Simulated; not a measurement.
**Cs2PtC2: single points about a listed cell**

Aim: see how energy, forces, stress and gap of Cs2PtC2 answer to random distortions, further strains and shifts, distortions that keep the symmetry. Nothing is relaxed unless a step says so.

Computed with an electronic-structure code (DFT PBE, scalar-relativistic, plane waves, PAW, unless a step's input says otherwise).

1 further run of the same task is left out (it didn't finish).

## 1. The starting structure

The structure is trigonal, space group P-3m1 (No. 164). The conventional cell has a = 5.630 Å, b = 5.630 Å, c = 5.229 Å, α = 90.00°, β = 90.00°, γ = 120.00°. Cs (site symmetry 3m) has 6 C at 3.30 to 3.74 Å and 3 Pt at 3.54 Å as nearest neighbours. Pt (site symmetry -3m) is surrounded by 2 C at 1.98 Å. Around C (site symmetry 3m) lie 1 C at 1.26 Å.

Coordinates:

```
Cs Pt C
1.0
     5.63010    0.00000    0.00000
    -2.81505    4.87581    0.00000
     0.00000    0.00000    5.22940
Cs Pt C
2 1 2
Cartesian
  0.0000 3.2505 1.4030
  2.8151 1.6253 3.8264
  0.0000 0.0000 0.0000
  0.0000 0.0000 1.9846
  0.0000 0.0000 3.2448
```

The structure comes from the Crystallography Open Database.

## 2. A change within the space group

Against the listed cell: strain xx, yy, zz, yz, xz, xy = -4.2, -4.2, -2.7, +0.0, +0.0, +0.0 %; atoms moved by 0.15 Å root mean square, at most 0.24 Å.

input.yaml reads:

```yaml
crystal:
  lattice:
    - [5.3914965172, 0.0, 0.0]
    - [-2.6957482586, 4.6691729483, 0.0]
    - [0.0, 0.0, 5.086219028]
  atoms:
    - { symbol: Cs, position: [0.3333333333, 0.6666666667, 0.22332749] }
    - { symbol: Cs, position: [0.6666666667, 0.3333333333, 0.77667251] }
    - { symbol: Pt, position: [0.0, 0.0, 0.0] }
    - { symbol: C, position: [0.0, 0.0, 0.3853651492] }
    - { symbol: C, position: [0.0, 0.0, 0.6146348508] }
basis:
  ecutwfc: 420
kpoints:
  mp_grid: { grid: [6, 6, 6] }
hamiltonian:
  xc: pbe
scf:
  occupations: { method: gaussian, width: 0.02 }
output:
  forces: true
  stress: true
  eigenvalues: true
```

Launch:

```bash
> dft run input.yaml --threads 1 --pin off --max-ram 1331MiB --backend cpu --events-out ev --progress --plain --runs-dir out
```

Standard output, cut to the lines that bear on the results:

```text
Warning: RAYON_NUM_THREADS=1 ignored (pool sized by the plan → 1); use --threads N
[...]
Pseudopotentials: kind: paw
Pseudopotential: Cs, paw, valence charge 9, recommended cutoff 420 eV (normal), Cs.paw
Pseudopotential: Pt, paw, valence charge 18, recommended cutoff 420 eV (normal), Pt.paw
Pseudopotential: C, paw, valence charge 4, recommended cutoff 420 eV (normal), C.paw
Functional definition: PBE
[...]
Crystal: 5 atoms, lattice volume = 128.040 Å³
Basis set: ecut = 420 eV, 2483 PW (Γ), exchange–correlation on 80×80×72 points (8 copies of the dense FFT grid, shifted against one another)
Bands: 27, of which v1, the nominal top of the filled ones, is band 22 counted from 1 (21 counted from 0)
Symmetry: 12 space group operations
Space group: P-3m1 (ITA 164), of the structure as read, at distance tolerance 5.0e-5 Å
k-points: 34 of 216
[...]
SCF iter   1: F=—  HF=-24365.967412 eV  |F-HF|=—  |Δ(HF+E_count)|=         —  Δρ=2.75e-3  dr2=1.23e-2  ethr=1.77e-3  ⟨swp⟩=7.7  Hψ=4696  notcnv=0
[...]
SCF iter   7: F=-24365.969659 eV  HF=-24365.969659 eV  |F-HF|=1.23e-8  |Δ(HF+E_count)|=   2.23e-7  Δρ=2.92e-6  dr2=1.82e-8  ethr=2.27e-10  ⟨swp⟩=9.1  Hψ=4439  notcnv=0
[...]
SCF converged after 7 iterations
Free energy (F): -24365.969659 eV
[...]
E sigma→0 (E₀):  -24365.969659 eV
Fermi energy:    8.710709 eV
[...]
--- Forces (eV/Å), atoms counted from 1 ---
  atom   1  Cs     0.00000000     0.00000000     0.45045944
  atom   2  Cs    -0.00000000    -0.00000000    -0.45045944
  atom   3  Pt     0.00000000    -0.00000000     0.00000000
  atom   4  C      0.00000000     0.00000000    -8.98171818
  atom   5  C     -0.00000000    -0.00000000     8.98171818
[...]
--- Stress (GPa, compression-positive) ---
        4.990968      -0.000000       0.000000
        0.000000       4.990968       0.000000
        0.000000       0.000000      21.861744
  P = ⅓ Tr σ = 10.6146 GPa (106.146 kbar)
--- Band table (eV; the first three rows and the last of 34) ---
  k-point 0: bands = ["-89.0307", "-43.6466", "-43.1286", "-43.1286", "-13.8968", "-13.5793", "-5.8830", "-1.1626", "-1.0433", "-1.0433", "-0.3647", "-0.3647", "-0.2203", "1.6531", "3.2052", "5.0770", "5.0770", "5.4902", "5.4902", "6.1611", "6.6943", "6.6943", "10.4820", "11.2449", [...]
[...]
```

Wall time 8.6 s (1 thread of an Arm CPU, shared host); peak memory 0.43 GiB.

## 3. Variant: ecutwfc 18.4 Ry, pseudopotentials.kind nc, dr2_threshold 1.0e-06

input.yaml, as its differences from that of step 2:

```diff
@@ -12,3 +12,3 @@
 basis:
-  ecutwfc: 420
+  ecutwfc: "18.4 Ry"
 kpoints:
@@ -17,7 +17,9 @@
   xc: pbe
+  pseudopotentials: { kind: nc }
 scf:
   occupations: { method: gaussian, width: 0.02 }
+  convergence: { dr2_threshold: 1.0e-06 }
 output:
   forces: true
+  eigenvalues: true
   stress: true
-  eigenvalues: true
```

Launch:

```bash
> dft run input.yaml --threads 1 --pin off --max-ram 1331MiB --backend cpu --events-out ev --progress --plain --runs-dir out
```

Standard output, cut to the lines that bear on the results:

```text
Warning: basis.ecutwfc = 250.34475346308957 eV is below the records' recommended 1142.878222 eV, and the density's cutoff is lower with it unless basis.ecutrho_ratio is high enough to keep the records' density cutoff: compare with a run at a higher cutoff
Warning: scf.convergence.dr2_threshold = 1e-6 eV is looser than this run's default, which is 1e-7 eV or tighter. The error in the forces grows as the threshold's square root, so leave the key out unless less accurate forces are enough
Warning: output.stress: scf.convergence.dr2_threshold = 1e-6 eV is looser than the 5e-10 eV advised for a printed stress (1e-10 eV for each atom of the cell: 5). What an SCF threshold leaves in a stress goes as its square root, and in the free energy as the threshold itself, and one [...]
Warning: RAYON_NUM_THREADS=1 ignored (pool sized by the plan → 1); use --threads N
[...]
Pseudopotentials: kind: nc
Pseudopotential: Cs, nc, valence charge 9, recommended cutoff 680.284656 eV (normal), Cs.nc.paw
Pseudopotential: Pt, nc, valence charge 18, recommended cutoff 1142.878222 eV (normal), Pt.nc.paw
Pseudopotential: C, nc, valence charge 4, recommended cutoff 1115.666836 eV (normal), C.nc.paw
Functional definition: PBE
[...]
Crystal: 5 atoms, lattice volume = 128.040 Å³
Basis set: ecut = 250.34475346308957 eV, 1147 PW (Γ), exchange–correlation on 60×60×54 points (8 copies of the dense FFT grid, shifted against one another)
Bands: 27, of which v1, the nominal top of the filled ones, is band 22 counted from 1 (21 counted from 0)
Symmetry: 12 space group operations
Space group: P-3m1 (ITA 164), of the structure as read, at distance tolerance 5.0e-5 Å
k-points: 34 of 216
[...]
SCF iter   1: F=—  HF=-5100.952294 eV  |F-HF|=—  |Δ(HF+E_count)|=         —  Δρ=2.43e-1  dr2=1.14e2  ethr=3.10e-3  ⟨swp⟩=7.9  Hψ=5127  notcnv=0
[...]
SCF iter  10: F=-5083.244468 eV  HF=-5083.244468 eV  |F-HF|=1.45e-7  |Δ(HF+E_count)|=   8.06e-7  Δρ=8.67e-6  dr2=1.77e-7  ethr=2.27e-9  ⟨swp⟩=13.4  Hψ=5119  notcnv=0
[...]
SCF converged after 10 iterations
Free energy (F): -5083.244468 eV
[...]
E sigma→0 (E₀):  -5083.244468 eV
Fermi energy:    8.915322 eV
[...]
--- Forces (eV/Å), atoms counted from 1 ---
  atom   1  Cs     0.00000000     0.00000000     0.42953499
  atom   2  Cs    -0.00000000    -0.00000000    -0.42953499
  atom   3  Pt     0.00000000    -0.00000000     0.00000000
  atom   4  C      0.00000000     0.00000000   -14.43192277
  atom   5  C      0.00000000    -0.00000000    14.43192277
[...]
--- Stress (GPa, compression-positive) ---
        5.851885       0.000000      -0.000000
        0.000000       5.851885       0.000000
       -0.000000       0.000000      33.646538
  P = ⅓ Tr σ = 15.1168 GPa (151.168 kbar)
--- Band table (eV; the first three rows and the last of 34) ---
[... band rows left out ...]
[...]
```

It took 5.6 s on 1 thread of an Arm CPU, shared host; peak memory 0.26 GiB.

| run | ending | energy change | pressure (GPa) | gap (eV) | force (eV/Å) | cycles | time |
| --- | --- | --- | --- | --- | --- | --- | --- |
| step 2 | converged | - | 10.6 | 1.42 | 8.98 | 7 | 8.6 s |
| variant | converged | not comparable | 15.1 | 1.34 | 14.43 | 10 | 5.6 s |

A change of potentials puts the total energy on another scale; the pressure goes from 10.6 to 15.1 GPa, the gap on the mesh goes from 1.42 to 1.34 eV and the largest force goes from 8.98 to 14.43 eV/Å. The cutoff changed too. The cutoff is under what these potentials recommend, as the log warns, so basis error is mixed in. Cost: 10 SCF cycles against 7, 5.6 s against 8.6 s.

## 4. Random moves and strain, cell strained

What differs from the listed cell: strain xx, yy, zz, yz, xz, xy = -3.6, -3.8, -4.5, +0.0, -0.3, -0.2 %; atoms moved by 0.25 Å root mean square, at most 0.33 Å.

input.yaml reads:

```yaml
crystal:
  lattice:
    - [5.4253334191, -0.0088392573, -0.0189734375]
    - [-2.7203217309, 4.694119736, 0.007097572]
    - [-0.017623078, -0.002562406, 4.995279762]
  atoms:
    - { symbol: Cs, position: [0.3053273489, 0.6969693255, 0.2897269323] }
    - { symbol: Cs, position: [0.6374029541, 0.3505345787, 0.7268103377] }
    - { symbol: Pt, position: [0.0068051178, 0.0013085006, 0.0180747313] }
    - { symbol: C, position: [0.0204457742, -0.0447658975, 0.3656781466] }
    - { symbol: C, position: [0.0300216067, -0.0040444564, 0.5997117643] }
basis:
  ecutwfc: 420
kpoints:
  mp_grid: { grid: [6, 6, 6] }
hamiltonian:
  xc: pbe
scf:
  occupations: { method: gaussian, width: 0.02 }
output:
  forces: true
  stress: true
  eigenvalues: true
```

Launch:

```bash
> dft run input.yaml --threads 1 --pin off --max-ram 1331MiB --backend cpu --events-out ev --progress --plain --runs-dir out
```

Standard output, cut to the lines that bear on the results:

```text
Warning: RAYON_NUM_THREADS=1 ignored (pool sized by the plan → 1); use --threads N
[...]
Pseudopotentials: kind: paw
Pseudopotential: Cs, paw, valence charge 9, recommended cutoff 420 eV (normal), Cs.paw
Pseudopotential: Pt, paw, valence charge 18, recommended cutoff 420 eV (normal), Pt.paw
Pseudopotential: C, paw, valence charge 4, recommended cutoff 420 eV (normal), C.paw
Functional definition: PBE
[...]
Crystal: 5 atoms, lattice volume = 127.094 Å³
Basis set: ecut = 420 eV, 2469 PW (Γ), exchange–correlation on 80×80×72 points (8 copies of the dense FFT grid, shifted against one another)
Bands: 27, of which v1, the nominal top of the filled ones, is band 22 counted from 1 (21 counted from 0)
Symmetry: 1 space group operations
Space group: P1 (ITA 1), of the structure as read, at distance tolerance 5.0e-5 Å
k-points: 112 of 216 (time reversal used)
[...]
SCF iter   1: F=—  HF=-24364.735113 eV  |F-HF|=—  |Δ(HF+E_count)|=         —  Δρ=3.13e-3  dr2=1.05e-2  ethr=1.77e-3  ⟨swp⟩=7.4  Hψ=15189  notcnv=0
[...]
SCF iter   8: F=-24364.737643 eV  HF=-24364.737643 eV  |F-HF|=2.99e-8  |Δ(HF+E_count)|=   2.08e-7  Δρ=3.78e-6  dr2=3.18e-8  ethr=2.27e-10  ⟨swp⟩=6.2  Hψ=13203  notcnv=0
[...]
SCF converged after 8 iterations
Free energy (F): -24364.737643 eV
[...]
E sigma→0 (E₀):  -24364.737643 eV
Fermi energy:    9.000891 eV
[...]
--- Forces (eV/Å), atoms counted from 1 ---
  atom   1  Cs     2.16789310    -1.24629328    -0.17219131
  atom   2  Cs     0.63791066     0.03400930     0.11956419
  atom   3  Pt     0.13957330    -0.13409417    -6.98651763
  atom   4  C     -1.76511481     0.32836773    -1.32538213
  atom   5  C     -1.18024796     1.01800653     8.36461613
[...]
--- Stress (GPa, compression-positive) ---
        9.083848      -1.724290       0.629609
       -1.724290       6.013762       0.437314
        0.629608       0.437315      28.713591
  P = ⅓ Tr σ = 14.6037 GPa (146.037 kbar)
--- Band table (eV; the first three rows and the last of 112) ---
[... band rows left out ...]
[...]
```

Run time: 50 s. Hardware: 1 thread of an Arm CPU, shared host; peak memory 0.56 GiB.

Sizes of the forces (eV/Å): Cs1 2.51, Cs2 0.65, Pt3 6.99, C4 2.23, C5 8.51.

## 5. A change within the space group

Against the listed cell: strain xx, yy, zz, yz, xz, xy = -1.8, -1.8, -3.3, +0.0, +0.0, +0.0 %; atoms moved by 0.06 Å root mean square, at most 0.09 Å.

input.yaml reads:

```yaml
crystal:
  lattice:
    - [5.5286457571, 0.0, 0.0]
    - [-2.7643228786, 4.7879476742, 0.0]
    - [0.0, 0.0, 5.056725212]
  atoms:
    - { symbol: Cs, position: [0.3333333333, 0.6666666667, 0.2859828239] }
    - { symbol: Cs, position: [0.6666666667, 0.3333333333, 0.7140171761] }
    - { symbol: Pt, position: [0.0, 0.0, 0.0] }
    - { symbol: C, position: [0.0, 0.0, 0.3835529003] }
    - { symbol: C, position: [0.0, 0.0, 0.6164470997] }
basis:
  ecutwfc: 420
kpoints:
  mp_grid: { grid: [6, 6, 6] }
hamiltonian:
  xc: pbe
scf:
  occupations: { method: gaussian, width: 0.02 }
output:
  forces: true
  stress: true
  eigenvalues: true
  populations: true
```

Launch:

```bash
> dft run input.yaml --threads 1 --pin off --max-ram 1331MiB --backend cpu --events-out ev --progress --plain --runs-dir out
```

Standard output, cut to the lines that bear on the results:

```text
Warning: RAYON_NUM_THREADS=1 ignored (pool sized by the plan → 1); use --threads N
[...]
Pseudopotentials: kind: paw
Pseudopotential: Cs, paw, valence charge 9, recommended cutoff 420 eV (normal), Cs.paw
Pseudopotential: Pt, paw, valence charge 18, recommended cutoff 420 eV (normal), Pt.paw
Pseudopotential: C, paw, valence charge 4, recommended cutoff 420 eV (normal), C.paw
Functional definition: PBE
[...]
Crystal: 5 atoms, lattice volume = 133.856 Å³
Basis set: ecut = 420 eV, 2633 PW (Γ), exchange–correlation on 80×80×72 points (8 copies of the dense FFT grid, shifted against one another)
Bands: 27, of which v1, the nominal top of the filled ones, is band 22 counted from 1 (21 counted from 0)
Symmetry: 12 space group operations
Space group: P-3m1 (ITA 164), of the structure as read, at distance tolerance 5.1e-5 Å
k-points: 34 of 216
[...]
SCF converged after 7 iterations
Free energy (F): -24366.282045 eV
[...]
E sigma→0 (E₀):  -24366.282045 eV
Fermi energy:    8.358614 eV
[...]
--- Forces (eV/Å), atoms counted from 1 ---
  atom   1  Cs    -0.00000000     0.00000000    -0.07933244
  atom   2  Cs     0.00000000    -0.00000000     0.07933244
  atom   3  Pt    -0.00000000     0.00000000     0.00000000
  atom   4  C     -0.00000000     0.00000000    -7.69362574
  atom   5  C      0.00000000    -0.00000000     7.69362574
[...]
--- Stress (GPa, compression-positive) ---
        2.489920       0.000000      -0.000000
       -0.000000       2.489920       0.000000
       -0.000000       0.000000      20.052305
  P = ⅓ Tr σ = 8.3440 GPa (83.440 kbar)
--- Band table (eV; the first three rows and the last of 34) ---
[... band rows left out ...]
[...]
--- Löwdin populations: 5 sites ---
  site symbol       q [e]
     0     Cs      8.1978
     1     Cs      8.1978
     2     Pt     18.1655
     3      C      4.5788
     4      C      4.5788
  spilling = 0.006391 (of n_electrons = 44.000000)
```

It took 12 s on 1 thread of an Arm CPU, shared host; peak memory 0.42 GiB.

Site by site:

| atom | Löwdin electrons |
| --- | --- |
| Cs1 | 8.20 |
| Cs2 | 8.20 |
| Pt3 | 18.17 |
| C4 | 4.58 |
| C5 | 4.58 |

The Löwdin counts miss 0.28 of the 44 electrons, which the atomic orbitals do not span, so they are no charges.

## 6. A change within the space group

The change: strain xx, yy, zz, yz, xz, xy = -1.9, -1.9, -7.9, +0.0, +0.0, +0.0 %; atoms moved by 0.03 Å root mean square, at most 0.03 Å.

input.yaml reads:

```yaml
crystal:
  lattice:
    - [5.5213266269, 0.0, 0.0]
    - [-2.7606633135, 4.7816091215, 0.0]
    - [0.0, 0.0, 4.814603992]
  atoms:
    - { symbol: Cs, position: [0.3333333333, 0.6666666667, 0.2747237458] }
    - { symbol: Cs, position: [0.6666666667, 0.3333333333, 0.7252762542] }
    - { symbol: Pt, position: [0.0, 0.0, 0.0] }
    - { symbol: C, position: [0.0, 0.0, 0.3859041045] }
    - { symbol: C, position: [0.0, 0.0, 0.6140958955] }
basis:
  ecutwfc: 420
kpoints:
  mp_grid: { grid: [6, 6, 6] }
hamiltonian:
  xc: pbe
scf:
  occupations: { method: gaussian, width: 0.02 }
output:
  forces: true
  stress: true
  eigenvalues: true
  write_density: true
  write_potential: true
  elf: true
  volumetric_format: npy
```

Launch:

```bash
> dft run input.yaml --threads 1 --pin off --max-ram 1331MiB --backend cpu --events-out ev --progress --plain --runs-dir out
```

Standard output, cut to the lines that bear on the results:

```text
Warning: RAYON_NUM_THREADS=1 ignored (pool sized by the plan → 1); use --threads N
[...]
Pseudopotentials: kind: paw
Pseudopotential: Cs, paw, valence charge 9, recommended cutoff 420 eV (normal), Cs.paw
Pseudopotential: Pt, paw, valence charge 18, recommended cutoff 420 eV (normal), Pt.paw
Pseudopotential: C, paw, valence charge 4, recommended cutoff 420 eV (normal), C.paw
Functional definition: PBE
[...]
Crystal: 5 atoms, lattice volume = 127.110 Å³
Basis set: ecut = 420 eV, 2471 PW (Γ), exchange–correlation on 80×80×72 points (8 copies of the dense FFT grid, shifted against one another)
Bands: 27, of which v1, the nominal top of the filled ones, is band 22 counted from 1 (21 counted from 0)
Symmetry: 12 space group operations
Space group: P-3m1 (ITA 164), of the structure as read, at distance tolerance 5.0e-5 Å
k-points: 34 of 216
[...]
SCF iter   1: F=—  HF=-24364.603390 eV  |F-HF|=—  |Δ(HF+E_count)|=         —  Δρ=2.94e-3  dr2=1.08e-2  ethr=1.77e-3  ⟨swp⟩=7.7  Hψ=4690  notcnv=0
[...]
SCF iter   6: F=-24364.606391 eV  HF=-24364.606391 eV  |F-HF|=3.31e-8  |Δ(HF+E_count)|=   1.11e-6  Δρ=4.66e-6  dr2=3.11e-8  ethr=2.27e-10  ⟨swp⟩=11.6  Hψ=7314  notcnv=0
[...]
SCF converged after 6 iterations
Free energy (F): -24364.606391 eV
[...]
E sigma→0 (E₀):  -24364.606391 eV
Fermi energy:    9.038532 eV
[...]
--- Forces (eV/Å), atoms counted from 1 ---
  atom   1  Cs     0.00000000    -0.00000000     0.05994825
  atom   2  Cs    -0.00000000     0.00000000    -0.05994825
  atom   3  Pt    -0.00000000     0.00000000     0.00000000
  atom   4  C     -0.00000000    -0.00000000   -17.38249799
  atom   5  C      0.00000000     0.00000000    17.38249799
[...]
--- Stress (GPa, compression-positive) ---
        3.053891       0.000000       0.000000
        0.000000       3.053891       0.000000
        0.000000       0.000000      51.445487
  P = ⅓ Tr σ = 19.1844 GPa (191.844 kbar)
--- Band table (eV; the first three rows and the last of 34) ---
[... band rows left out ...]
[...]
```

Wall time 11 s (1 thread of an Arm CPU, shared host); peak memory 0.42 GiB.

Density in a lattice plane of the grid's cell (edges 5.52 and 4.81 Å, at 0.000 of the third edge), which holds Pt and C.

Values in e/Å³, 10 rows by 12 columns:
```
 6.93  4.09  0.78  0.17  0.06  0.04  0.04  0.04  0.06  0.17  0.78  4.09
 1.35  0.87  0.33  0.11  0.06  0.06  0.07  0.06  0.06  0.11  0.33  0.87
 2.04  1.16  0.33  0.09  0.05  0.07  0.08  0.07  0.05  0.09  0.33  1.16
 2.12  1.40  0.40  0.09  0.04  0.05  0.06  0.05  0.04  0.09  0.40  1.40
 3.61  1.81  0.42  0.09  0.04  0.04  0.05  0.04  0.04  0.09  0.42  1.81
 2.12  1.40  0.40  0.09  0.04  0.05  0.06  0.05  0.04  0.09  0.40  1.40
 2.04  1.16  0.33  0.09  0.05  0.07  0.08  0.07  0.05  0.09  0.33  1.16
 1.35  0.87  0.33  0.11  0.06  0.06  0.07  0.06  0.06  0.11  0.33  0.87
 6.93  4.09  0.78  0.17  0.06  0.04  0.04  0.04  0.06  0.17  0.78  4.09
12.12  7.64  1.38  0.21  0.07  0.03  0.03  0.03  0.07  0.21  1.38  7.64
```
Columns run along the first of these edges and rows up along the second, over one cell in 12 and 10 even steps from the bottom left corner. Atoms in the plane (fractional): Pt at (0.00, 0.00), C at (0.00, 0.39), C at (0.00, 0.61).

ELF in the same plane.

Ten even steps from '0' (0.01) to '9' (0.89):
```
777544431000000013444577
665433321000000012333456
333333210001210001233333
665543200013331000234556
999864100023432000146899
457774200012321000247775
015765200001110000256751
568875200000000000257886
999975200000000000257999
568875200000000000257886
015765200001110000256751
457774200012321000247775
999864100023432000146899
665543200013331000234556
333333210001210001233333
665433321000000012333456
777544431000000013444577
777644431000000013444677
```
Columns run along the first of these edges and rows up along the second, over one cell in 24 and 18 even steps from the bottom left corner. Atoms in the plane (fractional): Pt at (0.00, 0.00), C at (0.00, 0.39), C at (0.00, 0.61).

Both are smooth fields of the valence electrons: close to the nuclei they are not physical.

Maxima of ELF outside the ion cores: 0.90 in the shell around C, 0.5 Å from C; 0.87 beside C, off the lines to its neighbours, 0.6 Å from C.

## 7. Summary of results

```
step                                    case  energy (meV/atom)  pressure (GPa)  largest force (eV/Å)  gap on the mesh (eV)
                    listed cell, run earlier                  0             1.5                  0.80                  1.28
   2         a change within the space group             +168.1            10.6                  8.98                  1.42
   4  random moves and strain, cell strained             +414.5            14.6                  8.51                  0.94
   5         a change within the space group             +105.6             8.3                  7.69                  1.26
   6         a change within the space group             +440.8            19.2                 17.38                  0.98
```

Energies are counted from the listed cell, with the smearing taken to zero. 

**Reading.** At the listed geometry the pressure is 1.5 GPa and the largest force 0.80 eV/Å: not this functional's equilibrium. The comparable points lie above the listed cell. The costliest is step 6, at 441 meV/atom. Among the distorted cells of the listed formula and level the largest force, 17.38 eV/Å, comes in step 6, shared by 2 atoms. Among the distorted cells of the listed formula and level the gap runs from 0.94 eV to 1.42 eV. Spin-orbit coupling is left out, which matters for the bands of Pt. Where forces pass 15 eV/Å atoms stand far too close, the PAW spheres overlap strongly and those numbers are rough.

These are semilocal Kohn-Sham gaps, which aren't the measured quantity. Such gaps usually fall short of the measured ones.
